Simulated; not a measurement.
MgAl2Si2:

```
Si Al Mg
1.0
     4.08338    0.00000    0.00000
    -2.04169    3.53631    0.00000
     0.00000    0.00000    6.67946
Si Al Mg
2 2 1
Direct
  0.66667 0.33333 0.75633
  0.33333 0.66667 0.24366
  0.66667 0.33333 0.36530
  0.33333 0.66667 0.63470
  0.00000 0.00000 0.00000
```

The cell comes from a database or a generator and needn't be the stable form of this composition.

| Item | Value |
| --- | --- |
| Program | unnamed code |
| Task | relaxation of cell and atoms |
| Functional | PBEsol |
| Potentials or basis | built-in PAW |
| Cutoff | 420 eV (not typed: the program's choice for these potentials) |
| k mesh | 8 × 8 × 4 |
| Occupations | fermi-dirac, width 0.05 eV |
| Spin | no spin polarisation |

At the start: volume 19.29 Å³/atom.

Where does the relaxation end?

It ends after 5 steps and the volume is 18.80 Å³/atom (-2.6 %); space group P-3m1 (No. 164, to 0.05 Å).

The path:
```csv
step,energy change (eV),largest force (eV/Å),volume (Å³)
1,0.0000,0.0491,96.45
2,-0.0136,0.0498,93.58
3,-0.0146,0.0075,93.94
4,-0.0146,0.0022,93.98
5,-0.0142,0.0022,93.98
```

Final structure:
```cif
data_structure
_symmetry_space_group_name_H-M 'P 1'
_symmetry_Int_Tables_number 1
_cell_length_a 4.0611
_cell_length_b 4.0611
_cell_length_c 6.5797
_cell_angle_alpha 90.000
_cell_angle_beta 90.000
_cell_angle_gamma 120.000
_cell_volume 93.98
loop_
_atom_site_label
_atom_site_type_symbol
_atom_site_fract_x
_atom_site_fract_y
_atom_site_fract_z
_atom_site_occupancy
Si1 Si 0.66667 0.33333 0.76010 1
Si2 Si 0.33333 0.66667 0.23990 1
Al1 Al 0.66667 0.33333 0.36612 1
Al2 Al 0.33333 0.66667 0.63388 1
Mg1 Mg 0.00000 0.00000 0.00000 1
```

Caveat: the plane-wave basis is chosen anew once the cell has moved, so the energies of steps on either side of that aren't comparable; the PAW data sets come from PBE, with cores solved anew for the run's functional, which leaves a small shift of forces and pressure.

Cost: the PBEsol cell relaxation behind this (5 atoms in its input) took 9.3 s (wall time) on 2 threads of Arm Neoverse V2, with a peak memory of 0.39 GiB. Command: `dft run input.yaml --threads 2 --pin off --max-ram 5632MiB --backend cpu --events-out ev --progress --plain --runs-dir out`. The host was shared, and the program was a development build.
